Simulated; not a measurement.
# MnCuO2 (C2/m): from the first guess to the electronic structure, part 2 of 2

Aim: bring MnCuO2 (C2/m) to zero pressure, then compute its bands, density of states and charges.

DFT PBE, scalar-relativistic, plane waves, PAW. Earlier steps stand in the parts before. Spin polarisation is switched off on purpose; where the compound carries moments, volume, stiffness and gap are then not the real material's.

## 3. Relaxing cell and atoms once more, on the mesh of the new cell

File input.yaml:

```yaml
crystal:
  lattice:
    - [2.3723805088, -1.3706791669, -0.0813008496]
    - [2.3723805088, 1.3706791669, -0.0813008496]
    - [-1.3732314913, 0.0, 6.0772026817]
  atoms:
    - { symbol: Mn, position: [0.0, 0.0, 0.0] }
    - { symbol: Cu, position: [0.5, 0.5, 0.5] }
    - { symbol: O, position: [0.6040817315, 0.6040817315, 0.8121118189] }
    - { symbol: O, position: [0.3959182685, 0.3959182685, 0.1878881811] }
basis:
  ecutwfc: 420
  ecutrho_ratio: 4
kpoints:
  mp_grid: { grid: [14, 14, 6] }
hamiltonian:
  xc: pbe
scf:
  occupations: { method: gaussian, width: 0.05 }
output:
  forces: true
  stress: true
  eigenvalues: true
relax:
  f_tol: 0.01
  max_steps: 30
  cell: { stress_tol: 0.04 }
```

Started as:

```
$ dft run input.yaml --threads 2 --pin off --max-ram 5120MiB --backend cpu --events-out ev --progress --plain --runs-dir out
```

Output, cut to the lines that bear on the results:

```text
Warning: RAYON_NUM_THREADS=2 ignored (pool sized by the plan → 2); use --threads N
[...]
Pseudopotentials: kind: paw
Pseudopotential: Mn, paw, valence charge 15, recommended cutoff 420 eV (normal), Mn.paw
Pseudopotential: Cu, paw, valence charge 19, recommended cutoff 420 eV (normal), Cu.paw
Pseudopotential: O, paw, valence charge 6, recommended cutoff 420 eV (normal), O.paw
Functional definition: PBE
[...]
Crystal: 4 atoms, lattice volume = 39.217 Å³
Basis set: ecut = 420 eV, 771 PW (Γ), exchange–correlation on 40×40×90 points (8 copies of the dense FFT grid, shifted against one another)
Bands: 28, of which v1, the nominal top of the filled ones, is band 23 counted from 1 (22 counted from 0)
Symmetry: 4 space group operations
Space group: C2/m (ITA 12), of the structure as read, at distance tolerance 3.4e-5 Å
k-points: 324 of 1176
[...]
  atom   3  O     -0.00028566     0.00000000     0.00057215
  atom   4  O      0.00028566    -0.00000000    -0.00057215
[...]
--- Stress (GPa, compression-positive) ---
       -0.029589       0.000000      -0.009869
        0.000000      -0.025566      -0.000000
       -0.009868      -0.000000       0.007442
  P = ⅓ Tr σ = -0.0159 GPa (-0.159 kbar)
--- Band table (eV; the first three rows and the last of 324) ---
[...]
--- Relaxed structure (1 steps of the walk, 1 accepted, 1 SCFs on fresh bases) ---
  F+E_penalty+E_count = -11657.94360297 eV   max|allowed force component| = 5.721e-4 eV/Å   (the final SCF, on the basis selected at the relaxed cell)
  cell:  # Å, volume = 39.2173 Å³
    - [2.3723805088, -1.3706791669, -0.0813008496]
    - [2.3723805088, 1.3706791669, -0.0813008496]
    - [-1.3732314913, 0.0, 6.0772026817]
  atoms:
    - { symbol: Mn, position: [0.0, 0.0, 0.0] }
    - { symbol: Cu, position: [0.49999999999999994, 0.49999999999999994, 0.5] }
    - { symbol: O, position: [0.6040817315, 0.6040817315, 0.8121118189000001] }
    - { symbol: O, position: [0.3959182685, 0.3959182685, 0.18788818109999997] }
```

Wall time 23 s (2 threads of Arm Neoverse V2, shared host); peak memory 0.56 GiB.

The steps of the relaxation:

```csv
step,energy from step 1 (meV/atom),largest force component (eV/Å),pressure (GPa),volume (Å³/atom)
1,0.0,0.001,-0.02,9.804
2,0.0,0.001,-0.02,9.804
```

Step 1 is the start. Step 2 repeats the geometry before it on a plane-wave basis chosen anew for the final cell, which leaves the energy as it was. The run keeps the 4 symmetry operations that it found, so it can't reach a distortion that breaks them.

Read off: volume 9.804 Å³/atom, pressure -0.02 GPa, no gap.

## 4. The cell, before and after

How the cell compares, before and after:

| cell as typed | before | after | change |
| --- | --- | --- | --- |
| a (Å) | 3.141 | 2.741 | -12.7 % |
| b (Å) | 3.141 | 2.741 | -12.7 % |
| c (Å) | 5.875 | 6.230 | +6.1 % |
| α (°) | 102.37 | 102.69 | +0.32° |
| β (°) | 102.37 | 102.69 | +0.32° |
| γ (°) | 54.85 | 60.01 | +5.16° |
| volume (Å³/atom) | 11.493 | 9.804 | -14.7 % |
| shortest distance (Å) | 1.826 | 1.881 | +3.0 % |
| space group | C2/m | R-3m | changed |

## 5. Bands and density of states at the final cell

input.yaml, as its differences from that of step 3:

```diff
@@ -15,2 +15,9 @@
   mp_grid: { grid: [14, 14, 6] }
+  band_path:
+    path:
+      - [[0.0, 0.0, 0.0], [-0.33908872, 0.33908872, 0.0]]
+      - [[-0.66091128, -0.33908872, 0.0], [-0.5, -0.5, 0.0], [0.0, 0.0, 0.0], [-0.5, -0.5, 0.5], [-0.67813275, -0.32186725, 0.5]]
+      - [[-0.32186725, 0.32186725, 0.5], [0.0, 0.0, 0.5], [0.0, 0.0, 0.0]]
+      - [[-0.5, 0.0, 0.5], [0.0, 0.0, 0.0], [-0.5, 0.0, 0.0]]
+    npoints: 14
 hamiltonian:
@@ -19,2 +26,3 @@
   occupations: { method: gaussian, width: 0.05 }
+  n_extra_bands: 16
 output:
@@ -23,5 +31,4 @@
   eigenvalues: true
-relax:
-  f_tol: 0.01
-  max_steps: 30
-  cell: { stress_tol: 0.04 }
+  populations: true
+  dos: { projected: true, de: 0.02, nscf_kmesh: { grid: [21, 21, 9] } }
+  bader: true
```

Started as:

```
$ dft run input.yaml --threads 2 --pin off --max-ram 5120MiB --backend cpu --events-out ev --progress --plain --runs-dir out
```

Output:

```text
Warning: RAYON_NUM_THREADS=2 ignored (pool sized by the plan → 2); use --threads N
scf.n_extra_bands = 16 over 23 filled bands (N_el = 46.0): the run solves 39 bands
Engine: dft, aarch64-unknown-linux-gnu
Pseudopotentials: kind: paw
Pseudopotential: Mn, paw, valence charge 15, recommended cutoff 420 eV (normal), Mn.paw
Pseudopotential: Cu, paw, valence charge 19, recommended cutoff 420 eV (normal), Cu.paw
Pseudopotential: O, paw, valence charge 6, recommended cutoff 420 eV (normal), O.paw
Functional definition: PBE
  parameter kappa = 0.804
  parameter beta = 0.06672455060314922
  exchange = pbe_x(kappa = kappa, mu = beta*pi^2/3)
  correlation = pbe_c(beta = beta)
Crystal: 4 atoms, lattice volume = 39.217 Å³
Basis set: ecut = 420 eV, 771 PW (Γ), exchange–correlation on 40×40×90 points (8 copies of the dense FFT grid, shifted against one another)
Bands: 39, of which v1, the nominal top of the filled ones, is band 23 counted from 1 (22 counted from 0)
Symmetry: 4 space group operations
Space group: C2/m (ITA 12), of the structure as read, at distance tolerance 3.4e-5 Å
k-points: 324 of 1176
Non-local potential: Mn, projectors of the file, l = 0: 3, l = 1: 2, l = 2: 3, l = 3: 1
Non-local potential: Cu, projectors of the file, l = 0: 3, l = 1: 2, l = 2: 3, l = 3: 1
Non-local potential: O, projectors of the file, l = 0: 2, l = 1: 2, l = 2: 1
PAW form: soft (Blöchl's): semilocal exchange-correlation on the pseudo side does not see the compensation charge
PAW one-centre angular grid: Mn, 590 points (default); XC on 64 Gauss nodes
PAW one-centre angular grid: Cu, 590 points (default); XC on 64 Gauss nodes
PAW one-centre angular grid: O, 110 points (default); XC on 64 Gauss nodes
Initial density: superposition of atomic densities (neutral atoms: chi_scale 0, normalization atom), corrected by the library's trained network
Initial wavefunctions: pseudopotential atomic-orbital guess
Functional: x = pbe(κ = 0.804, μ = 0.2195149727645171), c = pbe(β = 0.06672455060314922)
SCF iter   1: F=—  HF=-11657.953415 eV  |F-HF|=—  |Δ(HF+E_count)|=         —  Δρ=1.61e-2  dr2=1.15e-1  ethr=1.77e-3  ⟨swp⟩=5.3  Hψ=49806  notcnv=0  defer=449
preconditioner: auto → Kerker (q_TF=auto, 2.802 Å⁻¹)  [metal: Δε(μ)=0.003 eV  Ē_g=18.529 eV  σ=0.050 eV  W_gap=0.03  n_scr=16 (ndim 8)  ℏωp=32.5 eV  f_vac=0.006  D(μ)=5.02/eV (n_scr^D=74)]
SCF iter   2: F=—  HF=-11657.945977 eV  |F-HF|=—  |Δ(HF+E_count)|=   7.44e-3  Δρ=7.14e-3  dr2=2.75e-2  ethr=2.50e-4  ⟨swp⟩=2.0  Hψ=16527  notcnv=0  defer=2697
SCF iter   3: F=—  HF=-11657.943728 eV  |F-HF|=—  |Δ(HF+E_count)|=   2.25e-3  Δρ=1.80e-3  dr2=2.30e-3  ethr=5.99e-5  ⟨swp⟩=2.0  Hψ=10326  notcnv=0  defer=2697
SCF iter   4: F=—  HF=-11657.943579 eV  |F-HF|=—  |Δ(HF+E_count)|=   1.50e-4  Δρ=7.10e-4  dr2=2.39e-4  ethr=5.01e-6  ⟨swp⟩=1.9  Hψ=10367  notcnv=0  defer=2697
SCF iter   5: F=—  HF=-11657.943575 eV  |F-HF|=—  |Δ(HF+E_count)|=   3.60e-6  Δρ=3.28e-4  dr2=5.14e-5  ethr=5.19e-7  ⟨swp⟩=2.1  Hψ=13540  notcnv=0  defer=2697
SCF iter   6: F=—  HF=-11657.943603 eV  |F-HF|=—  |Δ(HF+E_count)|=   2.82e-5  Δρ=1.69e-4  dr2=9.77e-6  ethr=1.12e-7  ⟨swp⟩=2.7  Hψ=16367  notcnv=0  defer=2697
SCF iter   7: F=—  HF=-11657.943604 eV  |F-HF|=—  |Δ(HF+E_count)|=   4.74e-7  Δρ=1.40e-4  dr2=3.83e-6  ethr=2.12e-8  ⟨swp⟩=1.7  Hψ=13933  notcnv=0  defer=2697
SCF iter   8: F=—  HF=-11657.943603 eV  |F-HF|=—  |Δ(HF+E_count)|=   8.03e-7  Δρ=2.90e-5  dr2=3.65e-7  ethr=8.33e-9  ⟨swp⟩=2.7  Hψ=14158  notcnv=0  defer=2697
SCF iter   9: F=-11657.943603 eV  HF=-11657.943603 eV  |F-HF|=1.89e-8  |Δ(HF+E_count)|=   3.35e-8  Δρ=8.04e-6  dr2=4.42e-8  ethr=2.17e-10  ⟨swp⟩=8.5  Hψ=67535  notcnv=0
SCF 1 converged in 9 iterations: F = -11657.943603 eV  dr2 = 4.42e-8
NSCF: frozen V_eff on 130 k-points
NSCF: frozen V_eff on 1045 k-points
SCF converged after 9 iterations
Free energy (F): -11657.943603 eV
Harris-Foulkes:  -11657.943603 eV  (|F-HF|=1.89e-8)
Internal energy: -11657.936402 eV  (E = F + TS)
E sigma→0 (E₀):  -11657.940003 eV
Entropy (-TS):   -0.007201 eV (-1.800 meV/atom)
Fermi energy:    13.615136 eV
--- Per-component energies (eV) ---
  E_band       = -645.739643
  E_kinetic    = 954.549867
  E_local      = -7027.585369  (includes V_loc(G=0)·N_el)
  E_nonlocal   = 727.971912
  E_hartree    = 2983.333292
  E_xc         = -349.692625
  E_vxc        = -448.110641  (∫ρ·V_xc dr)
  E_paw        = -3277.481650  (= ΣΔE_a)
  E_vpaw       = -819.235931  (= ΣTr[D̂ρ^β])
  E_aug_tail   = 0.004977  (compensation charges beyond the density's cutoff)
  E_ewald      = -5669.036808
  E_smearing   = -0.007201  (= −TS)
  E_closure    = 0.000000  (closes the sum)
  Σ components = -11657.943603   (vs F -11657.943603, Δ=0.00e0)
--- Forces (eV/Å), atoms counted from 1 ---
  atom   1  Mn    -0.00000000     0.00000000     0.00000000
  atom   2  Cu     0.00000000     0.00000000     0.00000000
  atom   3  O     -0.00028395     0.00000000     0.00066957
  atom   4  O      0.00028395    -0.00000000    -0.00066957
  max |Σ_I F_I| component: 1.08e-19 eV/Å
--- Stress (GPa, compression-positive) ---
       -0.029511       0.000000      -0.009864
        0.000000      -0.025582      -0.000000
       -0.009861      -0.000000       0.008504
  P = ⅓ Tr σ = -0.0155 GPa (-0.155 kbar)
--- Band table (eV; the first three rows and the last of 324) ---
  k-point 0: bands = ["-98.8621", "-66.3504", "-56.3791", "-56.1609", "-56.1608", "-35.0746", "-35.0233", "-35.0226", "-7.2879", "-6.0099", "4.6171", "8.1932", "8.1945", "8.7466", "8.8463", "10.9211", "10.9220", "10.9887", "10.9894", "11.4631", "11.4633", "12.2058", "12.6775", "12.6785", "15.6060", "15.8241", "15.8244", "21.0250", "21.9348", "25.6453", "30.9359", "33.4042", "33.4059", "33.8688", "34.6374", "34.6431", "35.0139", "35.0171", "38.2250"]
  k-point 1: bands = ["-98.8621", "-66.3504", "-56.3791", "-56.1609", "-56.1608", "-35.0746", "-35.0233", "-35.0226", "-7.2622", "-6.0479", "4.7905", "8.2158", "8.2171", "8.2346", "8.9734", "10.6855", "10.6862", "10.9892", "10.9898", "11.7124", "11.7127", "12.4860", "12.6735", "12.6745", "15.6934", "15.7863", "15.7866", "20.4192", "22.4060", "25.5952", "31.2592", "33.3095", "33.3118", "33.9309", "34.5925", "34.5984", "35.2838", "35.2858", "37.1173"]
  k-point 2: bands = ["-98.8621", "-66.3504", "-56.3791", "-56.1609", "-56.1608", "-35.0746", "-35.0233", "-35.0226", "-7.2058", "-6.1289", "5.2514", "7.4020", "8.2647", "8.2660", "9.0127", "10.3977", "10.3984", "10.9901", "10.9907", "12.0322", "12.0326", "12.6618", "12.6629", "12.9384", "15.7076", "15.7079", "15.9527", "19.5563", "22.9760", "25.4417", "32.1675", "33.1649", "33.1679", "34.0642", "34.5129", "34.5187", "35.4792", "35.8686", "35.8694"]
  k-point 323: bands = ["-98.8589", "-66.3177", "-56.3753", "-56.1955", "-56.1699", "-35.2751", "-35.0808", "-35.0265", "-5.8321", "-5.6567", "5.7206", "6.5029", "7.4987", "7.5947", "8.3338", "9.4461", "10.0129", "11.2453", "11.8137", "11.9085", "11.9173", "12.7823", "13.6832", "14.0048", "15.5951", "15.8427", "16.3309", "19.8137", "24.5861", "25.4500", "26.6170", "28.0677", "28.1829", "29.0044", "31.4492", "32.8067", "33.4160", "34.9155", "38.1208"]
--- Löwdin populations: 4 sites ---
  site symbol       q [e]
     0     Mn     13.9832
     1     Cu     18.4323
     2      O      6.7036
     3      O      6.7036
  spilling = 0.003854 (of n_electrons = 46.000000)
--- Bader charges: 4 sites ---
  site symbol  charge [e]  shift [e]
     0     Mn      1.5416     0.0080
     1     Cu      0.5455     0.0045
     2      O     -1.0435     0.0063
     3      O     -1.0435     0.0063
  estimated error of the sums over rays = 3.2e-4 e
```

Wall time 57 s (2 threads of Arm Neoverse V2, shared host); peak memory 1 GiB.

In short: volume 9.804 Å³/atom, pressure -0.02 GPa, metallic.

Band energies at the corners of the path (eV from the Fermi level), the three nearest on each side:

```csv
point,filled,empty
Γ,-1.41 -0.94 -0.94,1.99 2.21 2.21
C,-1.32 -0.25 -0.03,0.14 2.06 2.11
C2,-1.32 -0.25 -0.03,0.14 2.06 2.11
Y2,-1.87 -1.71 -0.69,0.07 0.50 2.28
M2,-1.71 -1.70 -0.83,0.07 0.39 1.98
D,-2.24 -1.32 -0.28,0.01 0.12 2.05
D2,-2.24 -1.32 -0.28,0.01 0.12 2.05
A,-0.96 -0.96 -0.49,2.05 2.05 2.53
L2,-1.87 -1.71 -0.69,0.07 0.50 2.28
V2,-1.71 -1.70 -0.83,0.07 0.39 1.98
```

Bands that cross the Fermi level on the path (counted from 0), with the number of crossings: 22: 8, 23: 6.

States per cell in windows of 1 eV (zero at the Fermi level), total and by projection:

```csv
from,to,total,Cu 3d,O 2p,Mn 3d
-7,-6,2.95,0.19,2.12,0.47
-6,-5,3.20,0.20,2.23,0.68
-5,-4,2.70,0.41,1.93,0.23
-4,-3,2.30,1.32,0.69,0.11
-3,-2,5.71,4.98,0.31,0.31
-2,-1,3.23,1.98,0.26,0.86
-1,0,3.16,0.35,0.47,2.19
0,1,2.36,0.06,0.24,1.97
1,2,1.77,0.09,0.37,0.92
2,3,2.83,0.10,0.85,1.43
3,4,1.17,0.08,0.29,0.23
4,5,0.12,0.00,0.01,0.01
5,6,0.03,0.00,0.00,0.00
```

Below -7 eV the file holds 2.5 more states, down to its end at -10 eV.

The projection uses the shells of the potentials' files: it has no valence p orbitals on Mn, Cu, so such weight is missing from the shares.

## 6. What came out

The summary covers parts 1 to 2. Changes of volume or cell count from the first structure of part 1.

| quantity | value |
| --- | --- |
| space group | R-3m (No. 166) |
| conventional cell | a = 2.741 Å, b = 2.741 Å, c = 18.080 Å, α = 90.00°, β = 90.00°, γ = 120.00° |
| volume | 9.804 Å³/atom |
| pressure | -0.02 GPa |
| gap | none (metal) |
| states at the Fermi level | about 3.6 (mean within 0.5 eV; 5.7 at the level itself) per eV per cell |
| Bader charges | Mn +1.54; Cu +0.55; O -1.04 e |

Over the 2 runs shown the cell moved from 11.49 to 9.80 Å³/atom, a change of -14.7 %, where the pressure is zero within 0.02 GPa. The shape changed strongly (edges by -13, -13, +6 %), so the end may no longer be the structure type named at the start. The space group found at 0.01 Å changed from C2/m to R-3m. Bands cross the Fermi level, so it is a metal at this level; the largest share of the states at the Fermi level is Mn 3d (83 % of the projected weight). Mn gives up the most charge, +1.54 e by Bader's partition. Spin polarisation wasn't allowed in this run.
